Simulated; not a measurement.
# Ta3N5: vibrations at Γ and dielectric response, part 2 of 3

Plane waves. The steps go on from the part before.

### Step 3. Dielectric tensor and Born charges, r2SCAN

This run takes the cell relaxed with r2SCAN (a = 3.872 Å, b = 10.260 Å, c = 10.297 Å).

File input.yaml:

```yaml
crystal:
  lattice:
    - [1.9361813754, -5.1301630497, 0.0]
    - [1.9361813754, 5.1301630497, 0.0]
    - [0.0, 0.0, 10.2972280414]
  atoms:
    - { symbol: Ta, position: [0.8032532823, 0.1967467177, 0.25] }
    - { symbol: Ta, position: [0.1967467177, 0.8032532823, 0.75] }
    - { symbol: Ta, position: [0.8666648794, 0.1333351206, 0.5599947406] }
    - { symbol: Ta, position: [0.1333351206, 0.8666648794, 0.0599947406] }
    - { symbol: Ta, position: [0.1333351206, 0.8666648794, 0.4400052594] }
    - { symbol: Ta, position: [0.8666648794, 0.1333351206, 0.9400052594] }
    - { symbol: "N", position: [0.2369586184, 0.7630413816, 0.25] }
    - { symbol: "N", position: [0.7630413816, 0.2369586184, 0.75] }
    - { symbol: "N", position: [0.9530138639, 0.0469861361, 0.1187350852] }
    - { symbol: "N", position: [0.0469861361, 0.9530138639, 0.6187350852] }
    - { symbol: "N", position: [0.0469861361, 0.9530138639, 0.8812649148] }
    - { symbol: "N", position: [0.9530138639, 0.0469861361, 0.3812649148] }
    - { symbol: "N", position: [0.6920968299, 0.3079031701, 0.0740770241] }
    - { symbol: "N", position: [0.3079031701, 0.6920968299, 0.5740770241] }
    - { symbol: "N", position: [0.3079031701, 0.6920968299, 0.9259229759] }
    - { symbol: "N", position: [0.6920968299, 0.3079031701, 0.4259229759] }
kpoints:
  mp_grid: { grid: [6, 6, 2] }
hamiltonian:
  xc: r2scan
scf:
  occupations: { method: fixed }
dielectric: {}
```

Launch:

```console
$ dft run input.yaml --threads 8 --pin off --max-ram 20275MiB --backend cpu --events-out ev --progress --plain --runs-dir out
```

Standard output:

```text
Warning: RAYON_NUM_THREADS=8 ignored (pool sized by the plan → 8); use --threads N
Engine: dft, x86_64-unknown-linux-gnu
Pseudopotentials: kind: paw
Pseudopotential: Ta, paw, valence charge 13, recommended cutoff 500 eV (meta_gga), Ta.paw
Pseudopotential: N, paw, valence charge 5, recommended cutoff 500 eV (meta_gga), N.paw
Functional definition: r2SCAN
  parameter k0 = 0.174
  parameter k1 = 0.065
  parameter a1 = 4.9479
  exchange = r2scan_x(k0 = k0, k1 = k1, a1 = a1)
  correlation = r2scan_c
Crystal: 16 atoms, lattice volume = 204.563 Å³
Basis set: ecut = 500 eV, 5125 PW (Γ), exchange–correlation on 160×160×320 points (64 copies of the dense FFT grid, shifted against one another)
Bands: 80, of which v1, the nominal top of the filled ones, is band 64 counted from 1 (63 counted from 0)
Symmetry: 8 space group operations
k-points: 40 of 72 (irreducible under 1 space group operation, time reversal used)
Non-local potential: Ta, projectors of the file, l = 0: 3, l = 1: 2, l = 2: 2, l = 3: 1
Non-local potential: N, projectors of the file, l = 0: 2, l = 1: 2, l = 2: 1
PAW form: soft (Blöchl's): semilocal exchange-correlation on the pseudo side does not see the compensation charge
PAW frozen core: Ta, regenerated for the run's functional (the file was generated under x = pbe(κ = 0.804, μ = 0.2195149727645171), c = pbe(β = 0.06672455060314922))
PAW frozen core: N, regenerated for the run's functional (the file was generated under x = pbe(κ = 0.804, μ = 0.2195149727645171), c = pbe(β = 0.06672455060314922))
PAW one-centre angular grid: Ta, 590 points (default); XC on 160 Gauss nodes
PAW one-centre angular grid: N, 302 points (default); XC on 160 Gauss nodes
Initial density: superposition of atomic densities (neutral atoms: chi_scale 0, normalization atom), corrected by the library's trained network
Initial wavefunctions: pseudopotential atomic-orbital guess
Functional: x = r2scan, c = r2scan; τ floored in thin density (d = 2e-4 eV/Å³)
SCF iter   1: F=—  HF=-63534.180418 eV  |F-HF|=—  |Δ(HF+E_count)|=         —  Δρ=1.27e-2  dr2=3.55e-1  dr2_τ=1.47e0  ethr=1.77e-3  ⟨swp⟩=5.0  Hψ=11278  notcnv=0  defer=528
preconditioner: auto → Resta (q_TF=auto, 2.523 Å⁻¹)  ε∞=6.3  [insulator: Δε(μ)=1.769 eV  Ē_g=10.072 eV  n_scr=56 (ndim 8)  ℏωp=23.2 eV  f_vac=0.061  ε∞_Penn≈6.3]
SCF iter   2: F=—  HF=-63534.403085 eV  |F-HF|=—  |Δ(HF+E_count)|=   2.23e-1  Δρ=6.73e-3  dr2=4.60e-2  dr2_τ=1.33e-2  ethr=2.78e-4  ⟨swp⟩=2.2  Hψ=5373  notcnv=0  defer=558
SCF iter   3: F=—  HF=-63534.407531 eV  |F-HF|=—  |Δ(HF+E_count)|=   4.45e-3  Δρ=2.55e-3  dr2=7.97e-3  dr2_τ=9.70e-4  ethr=3.59e-5  ⟨swp⟩=3.0  Hψ=4782  notcnv=0  defer=560
SCF iter   4: F=—  HF=-63534.408579 eV  |F-HF|=—  |Δ(HF+E_count)|=   1.05e-3  Δρ=5.04e-4  dr2=4.63e-4  dr2_τ=1.15e-4  ethr=6.23e-6  ⟨swp⟩=2.1  Hψ=4113  notcnv=0  defer=560
SCF iter   5: F=—  HF=-63534.408611 eV  |F-HF|=—  |Δ(HF+E_count)|=   3.28e-5  Δρ=1.77e-4  dr2=8.37e-5  dr2_τ=6.77e-6  ethr=3.62e-7  ⟨swp⟩=2.0  Hψ=4390  notcnv=0  defer=546
SCF iter   6: F=—  HF=-63534.408638 eV  |F-HF|=—  |Δ(HF+E_count)|=   2.68e-5  Δρ=5.59e-5  dr2=9.70e-6  dr2_τ=7.05e-7  ethr=6.54e-8  ⟨swp⟩=2.0  Hψ=3980  notcnv=0  defer=419
SCF iter   7: F=—  HF=-63534.408690 eV  |F-HF|=—  |Δ(HF+E_count)|=   5.19e-5  Δρ=1.52e-5  dr2=7.54e-7  dr2_τ=7.79e-8  ethr=7.58e-9  ⟨swp⟩=2.0  Hψ=4157  notcnv=0  defer=410
SCF iter   8: F=—  HF=-63534.408690 eV  |F-HF|=—  |Δ(HF+E_count)|=   2.67e-7  Δρ=4.27e-6  dr2=6.68e-8  dr2_τ=9.31e-9  ethr=5.89e-10  ⟨swp⟩=2.0  Hψ=4244  notcnv=0  defer=410
SCF iter   9: F=—  HF=-63534.408690 eV  |F-HF|=—  |Δ(HF+E_count)|=   2.37e-8  Δρ=1.48e-6  dr2=4.98e-9  dr2_τ=3.37e-10  ethr=5.22e-11  ⟨swp⟩=2.0  Hψ=4057  notcnv=0  defer=410
SCF iter  10: F=—  HF=-63534.408690 eV  |F-HF|=—  |Δ(HF+E_count)|=   3.14e-9  Δρ=1.04e-6  dr2=2.43e-9  dr2_τ=3.48e-10  ethr=3.89e-12  ⟨swp⟩=2.0  Hψ=4390  notcnv=0  defer=410
SCF iter  11: F=—  HF=-63534.408690 eV  |F-HF|=—  |Δ(HF+E_count)|=  2.40e-10  Δρ=3.00e-7  dr2=1.98e-10  dr2_τ=2.84e-11  ethr=1.90e-12  ⟨swp⟩=2.0  Hψ=4382  notcnv=0  defer=410
SCF iter  12: F=-63534.408690 eV  HF=-63534.408690 eV  |F-HF|=7.28e-12  |Δ(HF+E_count)|=  3.64e-11  Δρ=9.90e-8  dr2=2.06e-11  dr2_τ=4.11e-12  ethr=1.00e-12  ⟨swp⟩=12.2  Hψ=12181  notcnv=0
SCF 1 converged in 12 iterations: F = -63534.408690 eV  dr2 = 2.06e-11
NSCF: frozen V_eff on 2 k-points
DFPT response loops at Γ: preconditioner auto → Resta (q_TF=auto, 2.523 Å⁻¹)  ε∞=6.1 (no band partly filled); β = 1.00, the filter's whole step (`scf.mixing.beta` (0.50) is not read by the response loops at its default; to damp them type it under 1.00, their step now; it binds the ground state too); Broyden in place of MSR1
── the response to a field inside a basis, on 14×14×6 k-points: an SCF that follows is theirs, and a resumed run solves both again ──
Bands: 65, of which v1, the nominal top of the filled ones, is band 64 counted from 1 (63 counted from 0)
k-points: 168 of 1176
Initial density: handed on by an earlier stage of this run
Initial wavefunctions: pseudopotential atomic-orbital guess (no wavefunctions were taken with the density)
Eigensolver: Dense (168 Hₖ)
SCF iter   1: F=—  HF=-63534.062373 eV  |F-HF|=—  |Δ(HF+E_count)|=         —  Δρ=5.85e-4  dr2=1.82e-4  dr2_τ=1.57e-4  ethr=1.00e-1
preconditioner: auto → Resta (q_TF=auto, 2.523 Å⁻¹)  ε∞=8.7  [insulator: Δε(μ)=1.641 eV  Ē_g=8.389 eV  n_scr=56 (ndim 8)  ℏωp=23.2 eV  f_vac=0.061  ε∞_Penn≈8.7]
SCF iter   2: F=—  HF=-63534.062384 eV  |F-HF|=—  |Δ(HF+E_count)|=   1.10e-5  Δρ=2.80e-4  dr2=3.73e-5  dr2_τ=1.62e-5  ethr=1.42e-7
SCF iter   3: F=—  HF=-63534.062392 eV  |F-HF|=—  |Δ(HF+E_count)|=   7.24e-6  Δρ=8.89e-5  dr2=4.94e-6  dr2_τ=1.76e-6  ethr=2.92e-8
SCF iter   4: F=—  HF=-63534.062390 eV  |F-HF|=—  |Δ(HF+E_count)|=   1.04e-6  Δρ=1.00e-5  dr2=1.32e-7  dr2_τ=1.31e-8  ethr=3.86e-9
Step cancelled. What follows is not a result of the run: it is the report of the run's own solve, on kpoints, which converged after 12 SCF iterations.
Free energy (F): -63534.408690 eV
Harris-Foulkes:  -63534.408690 eV  (|F-HF|=7.28e-12)
Internal energy: -63534.408690 eV  (E = F + TS)
E sigma→0 (E₀):  -63534.408690 eV
Fermi energy:    11.649313 eV
--- Per-component energies (eV) ---
  E_band       = -1115.753147
  E_kinetic    = 3505.222299
  E_local      = -7474.413320  (includes V_loc(G=0)·N_el)
  E_nonlocal   = 538.281506
  E_hartree    = 2647.459526
  E_xc         = -1824.040921
  E_vxc        = -2176.293169  (∫ρ·V_xc dr)
  E_paw        = -51825.850164  (= ΣΔE_a)
  E_vpaw       = -918.035421  (= ΣTr[D̂ρ^β])
  E_aug_tail   = 0.000640  (compensation charges beyond the density's cutoff)
  E_vtau       = 114.565252  (kinetic-family band-sum trace: ∫τ·v_τ [+ j·A + Jᵃ·Aᵃ] dr)
  E_ewald      = -9096.234929
  E_core_change = -4.833327  (= ΣΔE_core)
  E_smearing   = -0.000000  (= −TS)
  E_closure    = 0.000000  (closes the sum)
  Σ components = -63534.408690   (vs F -63534.408690, Δ=0.00e0)
--- Band table (eV; the first three rows and the last of 40) ---
  k-point 0: bands = ["-58.3006", "-58.3000", "-58.1094", "-58.1090", "-58.0843", "-58.0841", "-24.3345", "-24.3076", "-24.2802", "-24.1584", "-24.1581", "-24.1575", "-24.1478", "-24.1102", "-23.9897", "-23.9594", "-23.9486", "-23.9443", "-23.9391", "-23.9209", "-23.9116", "-23.8965", "-23.8262", "-23.8058", "-4.6689", "-3.8086", "-3.6211", "-2.9886", "-2.8663", "-2.7737", "-2.3240", "-2.2527", "-2.0391", "-2.0060", "5.8445", "6.1657", "6.4215", "6.6312", "6.7085", "6.9448", "6.9660", "7.0716", "7.1793", "7.2740", "7.3213", "7.3494", "7.7024", "7.7724", "8.2045", "8.3391", "8.6740", "8.6963", "9.0706", "9.3191", "9.8958", "9.9020", "10.2946", "10.4875", "10.6492", "10.7582", "10.8231", "11.1128", "11.3655", "11.6155", "13.5007", "13.7196", "14.1472", "14.4535", "14.8334", "14.9813", "15.1218", "15.4936", "15.8142", "15.8966", "15.9286", "16.0884", "16.5854", "17.4732", "17.5983", "17.9168"]
  k-point 1: bands = ["-58.3003", "-58.3003", "-58.1092", "-58.1092", "-58.0842", "-58.0842", "-24.3201", "-24.3201", "-24.2462", "-24.2462", "-24.1532", "-24.1532", "-24.1118", "-24.1118", "-23.9557", "-23.9557", "-23.9503", "-23.9503", "-23.9265", "-23.9265", "-23.9150", "-23.9150", "-23.8193", "-23.8193", "-4.3813", "-4.3813", "-3.2198", "-3.2198", "-2.7323", "-2.7323", "-2.2331", "-2.2331", "-2.1055", "-2.1055", "6.1670", "6.1670", "6.2945", "6.2945", "6.7390", "6.7390", "6.8165", "6.8165", "7.4143", "7.4143", "7.5313", "7.5313", "7.7175", "7.7175", "8.1985", "8.1985", "8.5084", "8.5084", "9.7850", "9.7850", "9.8744", "9.8744", "10.4783", "10.4783", "10.6344", "10.6344", "10.9119", "10.9119", "11.1210", "11.1210", "13.6263", "13.6263", "14.5016", "14.5016", "14.6335", "14.6335", "15.4698", "15.4698", "15.5466", "15.5466", "16.0364", "16.0364", "17.2474", "17.2474", "17.8448", "17.8448"]
  k-point 2: bands = ["-58.3002", "-58.2997", "-58.1083", "-58.1080", "-58.0850", "-58.0848", "-24.3328", "-24.3125", "-24.2666", "-24.1875", "-24.1733", "-24.1660", "-24.1602", "-24.1115", "-24.0028", "-23.9749", "-23.9673", "-23.9486", "-23.9339", "-23.9251", "-23.9073", "-23.8927", "-23.8253", "-23.8120", "-4.4288", "-3.5698", "-3.3936", "-2.8205", "-2.7418", "-2.6704", "-2.2533", "-2.2483", "-2.0030", "-1.9661", "5.6720", "6.0108", "6.2007", "6.4816", "6.6714", "6.7438", "6.8254", "7.0420", "7.0444", "7.2103", "7.2838", "7.3589", "7.5719", "7.5747", "7.9465", "8.0824", "8.7236", "9.0587", "9.1700", "9.6561", "9.9806", "10.0228", "10.1689", "10.3106", "10.4743", "10.6815", "10.7372", "10.9821", "11.0750", "11.5011", "14.0302", "14.1742", "14.3677", "14.7393", "14.8606", "15.1447", "15.4078", "15.4436", "15.5411", "15.8394", "15.9813", "16.1672", "16.1704", "16.4949", "16.8397", "16.8451"]
  k-point 39: bands = ["-58.3002", "-58.3002", "-58.1011", "-58.1011", "-58.0924", "-58.0924", "-24.3239", "-24.3239", "-24.1741", "-24.1741", "-24.1559", "-24.1559", "-24.1425", "-24.1425", "-24.0148", "-24.0148", "-23.9739", "-23.9739", "-23.8885", "-23.8885", "-23.8735", "-23.8735", "-23.8537", "-23.8537", "-3.9874", "-3.9874", "-3.3388", "-3.3388", "-2.8442", "-2.8442", "-2.5468", "-2.5468", "-2.0066", "-2.0066", "5.9501", "5.9501", "6.2530", "6.2530", "6.5778", "6.5778", "6.8042", "6.8042", "7.4853", "7.4853", "7.6878", "7.6878", "7.7629", "7.7629", "8.8682", "8.8682", "9.4001", "9.4001", "9.5208", "9.5208", "9.5450", "9.5450", "9.9439", "9.9439", "10.2684", "10.2684", "10.4216", "10.4216", "11.0674", "11.0674", "13.6107", "13.6107", "14.6679", "14.6679", "15.0161", "15.0161", "15.4822", "15.4822", "15.9663", "15.9663", "16.2143", "16.2143", "16.7205", "16.7205", "17.5665", "17.5665"]
End of that report.
Error: SIGTERM received: cancelled by the caller after 4 completed SCF iterations
```

Run time: 2.3 min. Hardware: 8 threads of AMD EPYC 7R43 (Zen 3), shared host.

Time ran out before the end; no value is taken from it.

[end of part 2 of 3]
